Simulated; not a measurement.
# C6H18ClN3Si: a spread of methods and bases, part 2 of 2

Gaussian basis; the settings change from run to run. Earlier steps stand in the parts before.

### 7 PBE0/x2c-TZVPPall

This run has D3(BJ) with three-body dispersion.

Input file in.yaml:

```yaml
crystal:
  periodic: [false, false, false]
  atoms:
    - {symbol: C, position_ang: [-0.425985, -0.130115, -2.906499]}
    - {symbol: N, position_ang: [-0.651656, 0.139512, -1.508328]}
    - {symbol: C, position_ang: [-2.030658, -0.059420, -1.123559]}
    - {symbol: Si, position_ang: [0.555113, 0.192602, -0.292904]}
    - {symbol: Cl, position_ang: [2.309840, 0.720124, -1.271425]}
    - {symbol: N, position_ang: [0.055415, 1.352419, 0.852184]}
    - {symbol: C, position_ang: [-0.636899, 2.560640, 0.470654]}
    - {symbol: C, position_ang: [0.652318, 1.443517, 2.163734]}
    - {symbol: N, position_ang: [0.923381, -1.237825, 0.575933]}
    - {symbol: C, position_ang: [-0.052852, -1.777875, 1.494907]}
    - {symbol: C, position_ang: [1.930025, -2.203916, 0.212498]}
    - {symbol: H, position_ang: [-1.054465, 0.521338, -3.527705]}
    - {symbol: H, position_ang: [-0.670688, -1.169662, -3.169998]}
    - {symbol: H, position_ang: [0.613340, 0.053143, -3.174104]}
    - {symbol: H, position_ang: [-2.362250, -1.093734, -1.295851]}
    - {symbol: H, position_ang: [-2.175777, 0.170328, -0.066556]}
    - {symbol: H, position_ang: [-2.693403, 0.597963, -1.701887]}
    - {symbol: H, position_ang: [-1.474826, 2.761984, 1.150866]}
    - {symbol: H, position_ang: [0.030063, 3.433398, 0.500993]}
    - {symbol: H, position_ang: [-1.029558, 2.471789, -0.541892]}
    - {symbol: H, position_ang: [-0.117004, 1.585249, 2.934071]}
    - {symbol: H, position_ang: [1.347566, 2.291750, 2.231386]}
    - {symbol: H, position_ang: [1.206790, 0.534346, 2.394661]}
    - {symbol: H, position_ang: [-0.790538, -1.020904, 1.766521]}
    - {symbol: H, position_ang: [0.431853, -2.118631, 2.419461]}
    - {symbol: H, position_ang: [-0.588934, -2.638477, 1.068930]}
    - {symbol: H, position_ang: [2.666185, -1.763667, -0.458105]}
    - {symbol: H, position_ang: [2.458353, -2.560131, 1.106488]}
    - {symbol: H, position_ang: [1.495654, -3.084146, -0.283975]}
basis:
  gaussian: {orbitals: x2c-TZVPPall}
hamiltonian: {xc: {name: PBE0}, dispersion: d3bjatm}
output: {forces: true}
```

On the command line:

```console
> dft run in.yaml --threads 11 --pin off --events-out ev --progress --plain --max-ram 120832MiB --backend cuda --devices 0, --max-vram 75GiB
```

Log, cut to the lines that bear on the results:

```text
Functional definition: PBE0
  name "PBE0"
  cite "Adamo & Barone, J. Chem. Phys. 110, 6158 (1999) doi:10.1063/1.478522"
  cite "Perdew, Burke & Ernzerhof, Phys. Rev. Lett. 77, 3865 (1996) doi:10.1103/PhysRevLett.77.3865"
  parent pbe
[...]
3213 factors; their error is unknown
[...]
mean field -31433.60012702 eV, -1155.1634982084 hartree, gradient 9.2e-6 eV, S^2 0.000000; 0 other end points of the search recorded, 0 dependent functions left out
[...]
reference -31433.60017779 eV, -1155.1635000743 hartree; 53, 53 occupied and 562, 562 virtual orbitals, 3213 factors
Total energy: -31434.43013124 eV, -1155.1940003011 hartree
Relativity: scalar
Atom 0 at    -0.425985    -0.130115    -2.906499 Å, force     0.005787    -0.004062    -0.016871 eV/Å
Atom 1 at    -0.651656     0.139512    -1.508328 Å, force    -0.007071     0.005837     0.005086 eV/Å
[...]
Atom 19 at    -1.029558     2.471789    -0.541892 Å, force     0.011609    -0.003134     0.024655 eV/Å
Atom 20 at    -0.117004     1.585249     2.934071 Å, force     0.018311    -0.004025    -0.025144 eV/Å
Atom 21 at     1.347566     2.291750     2.231386 Å, force    -0.019662    -0.022030    -0.003979 eV/Å
Atom 22 at     1.206790     0.534346     2.394661 Å, force    -0.015297     0.019947    -0.010757 eV/Å
Atom 23 at    -0.790538    -1.020904     1.766521 Å, force     0.020235    -0.014868    -0.011103 eV/Å
Atom 24 at     0.431853    -2.118631     2.419461 Å, force    -0.009071     0.010179    -0.026183 eV/Å
Atom 25 at    -0.588934    -2.638477     1.068930 Å, force     0.015665     0.024270     0.009555 eV/Å
Atom 26 at     2.666185    -1.763667    -0.458105 Å, force    -0.021646    -0.007893     0.016587 eV/Å
Atom 27 at     2.458353    -2.560131     1.106488 Å, force    -0.016653     0.010862    -0.021470 eV/Å
Atom 28 at     1.495654    -3.084146    -0.283975 Å, force     0.009514     0.024720     0.013258 eV/Å
Dipole moment:    -0.358883    -0.142664     0.176592 e Å
```

It took 3.8 s on 1 × H100 with 11 threads of AMD EPYC 7R13, shared host; peak host memory 1.4 GiB.

Largest force 0.031 eV/Å, dipole 2.04 D.

### 8 revPBE0/x2c-TZVPPall

Set apart from the defaults: charge +1, multiplicity 2, a grid of angular degree 47, the search for lower states set to full.

Edit in.yaml of step 7 so:

```diff
@@ -33,4 +33,7 @@
 basis:
-  gaussian: {orbitals: x2c-TZVPPall}
-hamiltonian: {xc: {name: PBE0}, dispersion: d3bjatm}
+  gaussian: {orbitals: x2c-TZVPPall, final_grid: {core_spheres: 20, valence_spheres: 16, degree: 47}}
+total_charge: 1
+magnetization: {spin_polarized: true, initial_magnetization: 1}
+hamiltonian: {xc: {name: revPBE0}}
+scf: {lower_state_search: full}
 output: {forces: true}
```

Launched as before.

Log, cut to the lines that bear on the results:

```text
Functional definition: revPBE0
  name "revPBE0"
  cite "Zhang & Yang, Phys. Rev. Lett. 80, 890 (1998) doi:10.1103/PhysRevLett.80.890"
  cite "Adamo & Barone, J. Chem. Phys. 110, 6158 (1999) doi:10.1063/1.478522"
  cite "Perdew, Burke & Ernzerhof, Phys. Rev. Lett. 77, 3865 (1996) doi:10.1103/PhysRevLett.77.3865"
[...]
3213 factors; their error is unknown
[...]
mean field -31438.20398291 eV, -1155.3326867920 hartree, gradient 2.0e-6 eV, S^2 0.763923; 9 other end points of the search recorded, 0 dependent functions left out
[...]
reference -31438.20404023 eV, -1155.3326888983 hartree; 53, 52 occupied and 562, 563 virtual orbitals, 3213 factors
Total energy: -31438.20404023 eV, -1155.3326888983 hartree
Relativity: scalar
Atom 0 at    -0.425985    -0.130115    -2.906499 Å, force     0.492744    -0.066644    -0.565815 eV/Å
[...]
Atom 19 at    -1.029558     2.471789    -0.541892 Å, force    -0.043778     0.135807    -0.009688 eV/Å
Atom 20 at    -0.117004     1.585249     2.934071 Å, force     0.053216    -0.050918    -0.060404 eV/Å
Atom 21 at     1.347566     2.291750     2.231386 Å, force    -0.037869    -0.106371    -0.028728 eV/Å
Atom 22 at     1.206790     0.534346     2.394661 Å, force     0.058014     0.048788     0.120990 eV/Å
Atom 23 at    -0.790538    -1.020904     1.766521 Å, force     0.082531    -0.039182    -0.021635 eV/Å
Atom 24 at     0.431853    -2.118631     2.419461 Å, force     0.065308     0.007254    -0.180580 eV/Å
Atom 25 at    -0.588934    -2.638477     1.068930 Å, force     0.187218     0.037676    -0.028679 eV/Å
Atom 26 at     2.666185    -1.763667    -0.458105 Å, force    -0.052181    -0.007619     0.052248 eV/Å
Atom 27 at     2.458353    -2.560131     1.106488 Å, force    -0.172484     0.077421     0.005249 eV/Å
Atom 28 at     1.495654    -3.084146    -0.283975 Å, force    -0.074069     0.094943     0.153000 eV/Å
Dipole moment:    -0.645943    -0.728590     0.006670 e Å
```

It took 24 s on 1 × H100 with 11 threads of AMD EPYC 7R13, shared host; peak host memory 2 GiB.

Largest force 3.150 eV/Å, ⟨S²⟩ 0.764.

### 9 rPW86-PBE/def2-mTZVPP

Set apart from the defaults: multiplicity 3, restricted open-shell orbitals, coordinates scaled by 0.96, high accuracy.

Input file in.yaml:

```yaml
crystal:
  periodic: [false, false, false]
  atoms:
    - {symbol: C, position_ang: [-0.408945, -0.124910, -2.790239]}
    - {symbol: N, position_ang: [-0.625590, 0.133931, -1.447995]}
    - {symbol: C, position_ang: [-1.949431, -0.057043, -1.078617]}
    - {symbol: Si, position_ang: [0.532908, 0.184897, -0.281188]}
    - {symbol: Cl, position_ang: [2.217446, 0.691319, -1.220568]}
    - {symbol: N, position_ang: [0.053199, 1.298322, 0.818096]}
    - {symbol: C, position_ang: [-0.611423, 2.458214, 0.451828]}
    - {symbol: C, position_ang: [0.626225, 1.385776, 2.077185]}
    - {symbol: N, position_ang: [0.886445, -1.188312, 0.552896]}
    - {symbol: C, position_ang: [-0.050738, -1.706760, 1.435111]}
    - {symbol: C, position_ang: [1.852824, -2.115759, 0.203998]}
    - {symbol: H, position_ang: [-1.012286, 0.500484, -3.386597]}
    - {symbol: H, position_ang: [-0.643861, -1.122875, -3.043198]}
    - {symbol: H, position_ang: [0.588806, 0.051018, -3.047140]}
    - {symbol: H, position_ang: [-2.267760, -1.049984, -1.244017]}
    - {symbol: H, position_ang: [-2.088746, 0.163515, -0.063894]}
    - {symbol: H, position_ang: [-2.585667, 0.574045, -1.633812]}
    - {symbol: H, position_ang: [-1.415833, 2.651505, 1.104832]}
    - {symbol: H, position_ang: [0.028861, 3.296063, 0.480953]}
    - {symbol: H, position_ang: [-0.988375, 2.372917, -0.520216]}
    - {symbol: H, position_ang: [-0.112324, 1.521839, 2.816709]}
    - {symbol: H, position_ang: [1.293663, 2.200080, 2.142130]}
    - {symbol: H, position_ang: [1.158519, 0.512972, 2.298875]}
    - {symbol: H, position_ang: [-0.758917, -0.980068, 1.695860]}
    - {symbol: H, position_ang: [0.414579, -2.033886, 2.322682]}
    - {symbol: H, position_ang: [-0.565377, -2.532938, 1.026173]}
    - {symbol: H, position_ang: [2.559537, -1.693120, -0.439781]}
    - {symbol: H, position_ang: [2.360019, -2.457726, 1.062229]}
    - {symbol: H, position_ang: [1.435828, -2.960780, -0.272616]}
basis:
  gaussian: {orbitals: def2-mTZVPP}
magnetization: {spin_polarized: false, initial_magnetization: 2}
hamiltonian: {xc: {name: rPW86-PBE}}
accuracy: high
output: {forces: true}
```

Same command.

Log, cut to the lines that bear on the results:

```text
Functional definition: rPW86-PBE
  name "rPW86-PBE"
  cite "Murray, Lee & Langreth, J. Chem. Theory Comput. 5, 2754 (2009) doi:10.1021/ct900365q"
  cite "Perdew, Burke & Ernzerhof, Phys. Rev. Lett. 77, 3865 (1996) doi:10.1103/PhysRevLett.77.3865"
  parent pbe
[...]
7300 factors; integrals over basis functions are off by at most 1.8e-7 eV
[...]
mean field -31427.69466609 eV, -1154.9464765222 hartree, gradient 5.9e-8 eV, S^2 2.000000; 11 other end points of the search recorded, 0 dependent functions left out
[...]
reference -31427.69468531 eV, -1154.9464772285 hartree; 54, 52 occupied and 276, 278 virtual orbitals, 7300 factors
Total energy: -31427.69468531 eV, -1154.9464772285 hartree
Atom 0 at    -0.408945    -0.124910    -2.790239 Å, force     0.659387    -0.112829    -1.120988 eV/Å
Atom 1 at    -0.625590     0.133931    -1.447995 Å, force    -1.415787     0.545640    -1.297575 eV/Å
[...]
Atom 19 at    -0.988375     2.372917    -0.520216 Å, force    -0.787811     0.040599    -1.813876 eV/Å
Atom 20 at    -0.112324     1.521839     2.816709 Å, force    -1.238992     0.223938     1.394398 eV/Å
Atom 21 at     1.293663     2.200080     2.142130 Å, force     1.203551     1.357023     0.195481 eV/Å
Atom 22 at     1.158519     0.512972     2.298875 Å, force     1.058776    -1.556915     0.607331 eV/Å
Atom 23 at    -0.758917    -0.980068     1.695860 Å, force    -1.312853     1.164117     0.488733 eV/Å
Atom 24 at     0.414579    -2.033886     2.322682 Å, force     0.920182    -0.588746     1.490504 eV/Å
Atom 25 at    -0.565377    -2.532938     1.026173 Å, force    -0.834846    -1.428638    -0.899771 eV/Å
Atom 26 at     2.559537    -1.693120    -0.439781 Å, force     1.166242     0.554286    -1.157884 eV/Å
Atom 27 at     2.360019    -2.457726     1.062229 Å, force     0.799554    -0.541189     1.731890 eV/Å
Atom 28 at     1.435828    -2.960780    -0.272616 Å, force    -0.829412    -1.340835    -0.816246 eV/Å
Dipole moment:    -0.447993    -0.023851     0.323549 e Å
```

Wall time 23 s (1 × H100 with 11 threads of AMD EPYC 7R13, shared host); peak host memory 2.4 GiB.

Largest force 2.726 eV/Å, dipole 2.66 D.

### 10 revPBE/cc-pVDZ

This run has atoms shaken by 0.03 Å, a point charge of 1.00 e beside it, D3(BJ) with three-body dispersion, high accuracy.

Input file in.yaml:

```yaml
crystal:
  periodic: [false, false, false]
  atoms:
    - {symbol: C, position_ang: [-0.425427, -0.117978, -2.893140]}
    - {symbol: N, position_ang: [-0.633539, 0.109664, -1.509490]}
    - {symbol: C, position_ang: [-2.052105, -0.031003, -1.101823]}
    - {symbol: Si, position_ang: [0.680056, 0.215144, -0.272316]}
    - {symbol: Cl, position_ang: [2.265935, 0.739772, -1.339499]}
    - {symbol: N, position_ang: [0.068685, 1.340349, 0.889938]}
    - {symbol: C, position_ang: [-0.638168, 2.556122, 0.468360]}
    - {symbol: C, position_ang: [0.704873, 1.471990, 2.164292]}
    - {symbol: N, position_ang: [0.895773, -1.255242, 0.560408]}
    - {symbol: C, position_ang: [-0.023817, -1.806862, 1.502990]}
    - {symbol: C, position_ang: [1.936515, -2.207591, 0.189326]}
    - {symbol: H, position_ang: [-1.061480, 0.558043, -3.543149]}
    - {symbol: H, position_ang: [-0.631135, -1.174619, -3.156474]}
    - {symbol: H, position_ang: [0.589145, 0.077845, -3.173778]}
    - {symbol: H, position_ang: [-2.358248, -1.102281, -1.266643]}
    - {symbol: H, position_ang: [-2.184019, 0.166911, -0.018062]}
    - {symbol: H, position_ang: [-2.670922, 0.615031, -1.702152]}
    - {symbol: H, position_ang: [-1.440880, 2.757388, 1.165543]}
    - {symbol: H, position_ang: [0.074262, 3.443803, 0.509934]}
    - {symbol: H, position_ang: [-1.010685, 2.453429, -0.528132]}
    - {symbol: H, position_ang: [-0.095954, 1.588659, 2.972443]}
    - {symbol: H, position_ang: [1.342460, 2.221308, 2.202902]}
    - {symbol: H, position_ang: [1.201693, 0.538995, 2.362310]}
    - {symbol: H, position_ang: [-0.793406, -1.025748, 1.759795]}
    - {symbol: H, position_ang: [0.431764, -2.129842, 2.370546]}
    - {symbol: H, position_ang: [-0.560222, -2.626126, 1.089848]}
    - {symbol: H, position_ang: [2.703788, -1.782118, -0.480631]}
    - {symbol: H, position_ang: [2.497640, -2.520463, 1.085731]}
    - {symbol: H, position_ang: [1.456709, -3.035516, -0.298536]}
basis:
  gaussian: {orbitals: cc-pVDZ, point_charges: [{charge: 1.00, position_ang: [6.659, -0.023, 0.073]}]}
hamiltonian: {xc: {name: revPBE}, dispersion: d3bjatm}
accuracy: high
output: {forces: true}
```

On the command line:

```console
> dft run in.yaml --threads 11 --pin off --events-out ev --progress --plain --max-ram 120832MiB --backend cpu
```

Log, cut to the lines that bear on the results:

```text
Functional definition: revPBE
  name "revPBE"
  cite "Zhang & Yang, Phys. Rev. Lett. 80, 890 (1998) doi:10.1103/PhysRevLett.80.890"
  cite "Perdew, Burke & Ernzerhof, Phys. Rev. Lett. 77, 3865 (1996) doi:10.1103/PhysRevLett.77.3865"
[...]
6426 factors; integrals over basis functions are off by at most 4.1e-8 eV
[...]
mean field -31380.26892365 eV, -1153.2036126339 hartree, gradient 5.3e-8 eV, S^2 0.000000; 0 other end points of the search recorded, 0 dependent functions left out
[...]
reference -31380.26893053 eV, -1153.2036128866 hartree; 53, 53 occupied and 199, 199 virtual orbitals, 6426 factors
Total energy: -31382.48275227 eV, -1153.2849693350 hartree
Atom 0 at    -0.425427    -0.117978    -2.893140 Å, force    -1.037419    -0.023182    -0.854117 eV/Å
Atom 1 at    -0.633539     0.109664    -1.509490 Å, force     0.223848     0.936158     1.803389 eV/Å
[...]
Atom 19 at    -1.010685     2.453429    -0.528132 Å, force    -0.450202    -0.129016    -1.143771 eV/Å
Atom 20 at    -0.095954     1.588659     2.972443 Å, force     0.688911     0.087144    -0.403814 eV/Å
Atom 21 at     1.342460     2.221308     2.202902 Å, force     3.704425     4.489615     0.365703 eV/Å
Atom 22 at     1.201693     0.538995     2.362310 Å, force     0.694189    -0.875285     0.456264 eV/Å
Atom 23 at    -0.793406    -1.025748     1.759795 Å, force     0.403313    -0.420060     0.008540 eV/Å
Atom 24 at     0.431764    -2.129842     2.370546 Å, force     1.486558    -0.871710     2.693814 eV/Å
Atom 25 at    -0.560222    -2.626126     1.089848 Å, force    -0.935583    -1.491503    -0.743057 eV/Å
Atom 26 at     2.703788    -1.782118    -0.480631 Å, force    -0.179804     0.187790    -0.276551 eV/Å
Atom 27 at     2.497640    -2.520463     1.085731 Å, force     0.047040    -0.491712     0.353552 eV/Å
Atom 28 at     1.456709    -3.035516    -0.298536 Å, force    -0.129652    -1.358147    -0.527509 eV/Å
Dipole moment:    -0.503231    -0.094535     0.268398 e Å
```

It took 11 s on 11 threads of AMD EPYC 7R13, shared host; peak memory 2.5 GiB.

Largest force 5.978 eV/Å, dipole 2.78 D.

### 11 The runs in one table

```
                level  charge  multiplicity              geometry  functions  energy (eV)   time
       BLYP/6-31++G**       0             1                shaken        325   -31381.427  1.6 s
CAM-B3LYP/aug-cc-pVTZ      -1             2               relaxed        928   -31388.539   31 s
        B3LYP/cc-pVTZ       0             1                shaken        590   -31395.658  1.9 s
     r2SCAN0/def2-SVP      -1             2                scaled        252   -31356.155   23 s
   B2GP-PLYP/def2-SVP       0             1                shaken        252   -31336.633   19 s
    PBE0/x2c-TZVPPall       0             1               relaxed        615   -31434.430  3.8 s
 revPBE0/x2c-TZVPPall       1             2               relaxed        615   -31438.204   24 s
rPW86-PBE/def2-mTZVPP       0             3                scaled        330   -31427.695   23 s
       revPBE/cc-pVDZ       0             1  shaken, point charge        252   -31382.483   11 s
```

### 12 Outcome

What follows sums up all 2 parts.

| quantity | value |
| --- | --- |
| runs | 9 |
| quickest | BLYP/6-31++G**, 1.6 s |
| slowest | CAM-B3LYP/aug-cc-pVTZ, 31 s |

The runs differ in state or geometry as well as level, so their energies can't be set against each other. Run time spans a factor of 19, from BLYP/6-31++G** to CAM-B3LYP/aug-cc-pVTZ. The jobs differ in tasks and options as well as level. At the PBE0-D4/def2-TZVP geometry and in the same state, runs without warnings or point charges leave forces up to 0.03 eV/Å (PBE0/x2c-TZVPPall), against 4.9 eV/Å where the atoms were moved.
